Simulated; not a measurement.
Molecular dynamics of NaHF₂

The input (input.yaml):

```yaml
accuracy: low
crystal:
  lattice:
    - [-3.513585, -2.028569, 4.755398]
    - [3.513585, -2.028569, 4.755398]
    - [0.0, 4.057138, 4.755398]
  atoms:
    - { symbol: Na, position: [0.05144781, -0.02909983, -0.03225151] }
    - { symbol: H, position: [0.36872994, 0.47406668, 0.4452542] }
    - { symbol: F, position: [0.47971173, 0.52550644, 0.53459308] }
    - { symbol: F, position: [0.33301581, 0.41724334, 0.33277378] }
    - { symbol: Na, position: [0.4381325, 0.43423632, -0.00907337] }
    - { symbol: H, position: [-0.01281891, 0.0200283, 0.39459941] }
    - { symbol: F, position: [0.06398841, 0.09469201, 0.47642141] }
    - { symbol: F, position: [0.79886048, 0.77852095, 0.38700042] }
    - { symbol: Na, position: [0.44359356, 0.04765477, 0.39476855] }
    - { symbol: H, position: [0.01743218, 0.41576188, 0.03143565] }
    - { symbol: F, position: [0.05518881, 0.53534248, 0.12747892] }
    - { symbol: F, position: [0.82162379, 0.3656592, 0.84468575] }
    - { symbol: Na, position: [-0.0042364, 0.43771782, 0.47139634] }
    - { symbol: H, position: [0.47924089, 0.01029341, -0.03070768] }
    - { symbol: F, position: [0.55304017, 0.08157824, 0.03193336] }
    - { symbol: F, position: [0.4022469, 0.79038024, 0.79377911] }
basis:
  ecutwfc: 420.0
kpoints:
  mp_grid: { grid: [2, 2, 2] }
hamiltonian:
  xc: pbe
scf:
  occupations: { method: fermi_dirac, width: 0.05 }
  lower_state_search: "off"
md:
  timestep: 0.5
  n_steps: 190
  ensemble: nvt_langevin
  temperature: 1560.0
  initial_velocities: maxwell_boltzmann
  seed: 306749
  friction: 0.005
```

Launched with:

```bash
$ dft run input.yaml --threads 1 --pin off --max-ram 3072MiB --backend cpu --events-out ev --progress --plain --runs-dir out
```

It goes on from the last frame of an earlier run, with new velocities.

Output, in part (step lines):

```
md step     0: t =     0.00 fs  T =  1462.5 K  F+E_penalty+E_count = -12480.80962204 eV  E_kin = 3.024684 eV  (10 SCF iters)
md step     1: t =     0.50 fs  T =  1450.1 K  F+E_penalty+E_count = -12480.77127012 eV  E_kin = 2.999043 eV  (9 SCF iters)
md step     2: t =     1.00 fs  T =  1499.2 K  F+E_penalty+E_count = -12480.82734311 eV  E_kin = 3.100541 eV  (9 SCF iters)
md step     3: t =     1.50 fs  T =  1579.7 K  F+E_penalty+E_count = -12480.98255353 eV  E_kin = 3.267136 eV  (9 SCF iters)
md step     4: t =     2.00 fs  T =  1677.2 K  F+E_penalty+E_count = -12481.19223004 eV  E_kin = 3.468635 eV  (9 SCF iters)
md step     5: t =     2.50 fs  T =  1729.7 K  F+E_penalty+E_count = -12481.30298079 eV  E_kin = 3.577386 eV  (7 SCF iters)
md step     6: t =     3.00 fs  T =  1627.1 K  F+E_penalty+E_count = -12481.14512461 eV  E_kin = 3.365116 eV  (7 SCF iters)
md step     7: t =     3.50 fs  T =  1475.2 K  F+E_penalty+E_count = -12480.84473091 eV  E_kin = 3.050875 eV  (7 SCF iters)
[... lines left out ...]
md step   189: t =    94.50 fs  T =  2071.2 K  F+E_penalty+E_count = -12484.96698419 eV  E_kin = 4.283602 eV  (6 SCF iters)
md step   190: t =    95.00 fs  T =  2050.1 K  F+E_penalty+E_count = -12484.83328501 eV  E_kin = 4.239972 eV  (8 SCF iters)
```

The steps, from the saved trajectory:

```json
{"time (fs)": "0.0", "T (K)": "1462", "potential energy less start (eV)": "0.000"}
{"time (fs)": "3.0", "T (K)": "1627", "potential energy less start (eV)": "-0.336"}
{"time (fs)": "6.0", "T (K)": "2397", "potential energy less start (eV)": "-2.129"}
{"time (fs)": "9.0", "T (K)": "1930", "potential energy less start (eV)": "-1.195"}
{"time (fs)": "12.0", "T (K)": "2084", "potential energy less start (eV)": "-1.776"}
{"time (fs)": "15.0", "T (K)": "2187", "potential energy less start (eV)": "-1.967"}
{"time (fs)": "18.0", "T (K)": "2238", "potential energy less start (eV)": "-2.292"}
{"time (fs)": "21.0", "T (K)": "2063", "potential energy less start (eV)": "-1.910"}
{"time (fs)": "24.0", "T (K)": "2531", "potential energy less start (eV)": "-2.967"}
{"time (fs)": "27.0", "T (K)": "2478", "potential energy less start (eV)": "-2.976"}
{"time (fs)": "30.0", "T (K)": "2580", "potential energy less start (eV)": "-3.397"}
{"time (fs)": "33.0", "T (K)": "2644", "potential energy less start (eV)": "-3.590"}
{"time (fs)": "36.0", "T (K)": "3101", "potential energy less start (eV)": "-4.744"}
{"time (fs)": "39.0", "T (K)": "3542", "potential energy less start (eV)": "-5.544"}
{"time (fs)": "42.0", "T (K)": "3540", "potential energy less start (eV)": "-5.206"}
{"time (fs)": "45.0", "T (K)": "2885", "potential energy less start (eV)": "-4.183"}
{"time (fs)": "48.0", "T (K)": "2723", "potential energy less start (eV)": "-4.167"}
{"time (fs)": "51.0", "T (K)": "2064", "potential energy less start (eV)": "-2.916"}
{"time (fs)": "54.0", "T (K)": "1750", "potential energy less start (eV)": "-2.396"}
{"time (fs)": "57.0", "T (K)": "1620", "potential energy less start (eV)": "-2.243"}
{"time (fs)": "60.0", "T (K)": "1909", "potential energy less start (eV)": "-3.070"}
{"time (fs)": "63.0", "T (K)": "2510", "potential energy less start (eV)": "-4.439"}
{"time (fs)": "66.0", "T (K)": "2598", "potential energy less start (eV)": "-4.544"}
{"time (fs)": "69.0", "T (K)": "2104", "potential energy less start (eV)": "-3.943"}
{"time (fs)": "72.0", "T (K)": "1552", "potential energy less start (eV)": "-2.931"}
{"time (fs)": "75.0", "T (K)": "1544", "potential energy less start (eV)": "-2.835"}
{"time (fs)": "78.0", "T (K)": "2043", "potential energy less start (eV)": "-3.835"}
{"time (fs)": "81.0", "T (K)": "2234", "potential energy less start (eV)": "-4.140"}
{"time (fs)": "84.0", "T (K)": "2078", "potential energy less start (eV)": "-3.796"}
{"time (fs)": "87.0", "T (K)": "1837", "potential energy less start (eV)": "-3.507"}
{"time (fs)": "90.0", "T (K)": "2284", "potential energy less start (eV)": "-4.219"}
{"time (fs)": "93.0", "T (K)": "2084", "potential energy less start (eV)": "-4.298"}
```

The run went to its last step. The mean temperature of the second half is 31 % above the set value. A run of 0.095 ps of so small a system gives no equilibrium averages. Limits of this set-up: coarse k mesh, low accuracy level.

Mean squared displacements from the first frame to the last, about the centre of mass: Na 0.56 Å², H 1.12 Å², F 0.66 Å².

Last frame:

```xyz
16
Lattice="-3.5136 -2.0286 4.7554 3.5136 -2.0286 4.7554 0.0000 4.0571 4.7554" Properties=species:S:1:pos:R:3
Na 0.170 -0.241 0.545
H 0.210 -0.314 6.390
F 0.014 -0.484 7.474
F -0.135 0.155 5.125
Na 0.002 -2.528 3.821
H -0.237 2.473 1.965
F -0.193 1.832 2.726
F -0.108 -2.000 9.823
Na -1.792 1.270 4.096
H 1.584 -2.254 2.029
F 1.566 -1.811 2.947
F -1.321 1.331 10.299
Na 1.522 1.072 3.780
H -2.872 -1.331 1.986
F -2.772 -1.986 2.879
F 1.592 1.074 10.097
```

The run took 12 min on 1 CPU thread of a shared host.
